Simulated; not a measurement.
# SiNi: further runs on the relaxed cell, part 2 of 4

The task, for SiNi: relax it again with other functionals.

DFT PBE, scalar-relativistic, plane waves, PAW. The steps go on from the part before. Steps at another level of theory say so in their titles or inputs.

### Step 3. Variant: occupations.method fermi_dirac, occupations.width 0.001, lower_state_search off

input.yaml

```yaml
crystal:
  lattice:
    - [2.9935408048, 0.0, 0.0]
    - [0.0, 3.2354449778, 0.0]
    - [0.0, 0.0, 4.672823689]
  atoms:
    - { symbol: Si, position: [0.5, 0.5, 0.8426115036] }
    - { symbol: Si, position: [0.0, 0.0, 0.1573884964] }
    - { symbol: Ni, position: [0.5, 0.5, 0.3432343583] }
    - { symbol: Ni, position: [0.0, 0.0, 0.6567656417] }
basis:
  ecutwfc: 420
kpoints:
  mp_grid: { grid: [14, 12, 10] }
hamiltonian:
  xc: pbesol
scf:
  occupations: { method: fermi_dirac, width: 0.001 }
  lower_state_search: "off"
output:
  forces: true
  eigenvalues: true
  stress: true
```

Started as:

```console
dft run input.yaml --threads 1 --pin off --max-ram 2560MiB --backend cpu --events-out ev --progress --plain --runs-dir out
```

Output, shortened:

```text
Warning: RAYON_NUM_THREADS=1 ignored (pool sized by the plan → 1); use --threads N
[...]
Pseudopotentials: kind: paw
Pseudopotential: Si, paw, valence charge 4, recommended cutoff 420 eV (normal), Si.paw
Pseudopotential: Ni, paw, valence charge 18, recommended cutoff 420 eV (normal), Ni.paw
Functional definition: PBEsol
[...]
Crystal: 4 atoms, lattice volume = 45.258 Å³
[...]
  atom   1  Si    -0.00000000     0.00000000    -0.00139473
  atom   2  Si     0.00000000     0.00000000     0.00139473
  atom   3  Ni    -0.00000000     0.00000000     0.00289108
  atom   4  Ni     0.00000000     0.00000000    -0.00289108
[...]
--- Stress (GPa, compression-positive) ---
       -0.156944       0.000000       0.000000
        0.000000      -0.039220       0.000000
        0.000000       0.000000       0.089728
  P = ⅓ Tr σ = -0.0355 GPa (-0.355 kbar)
--- Band table (eV; the first three rows and the last of 336) ---
[... band rows left out ...]
[...]
```

Run time: 26 s. Hardware: 1 thread of Arm Neoverse V2, shared host; peak memory 0.55 GiB.

```
    run     ending       energy change  pressure (GPa)  gap (eV)  force (eV/Å)  cycles     time
 step 2  converged                   0             0.0      0.00          0.00       -  2.8 min
variant  converged  0.0 meV/atom (σ→0)             0.0      0.00          0.00       7     26 s
```

Changing the smearing and search for lower states leaves the energy as it was (0.0 meV/atom).

[end of part 2 of 4]
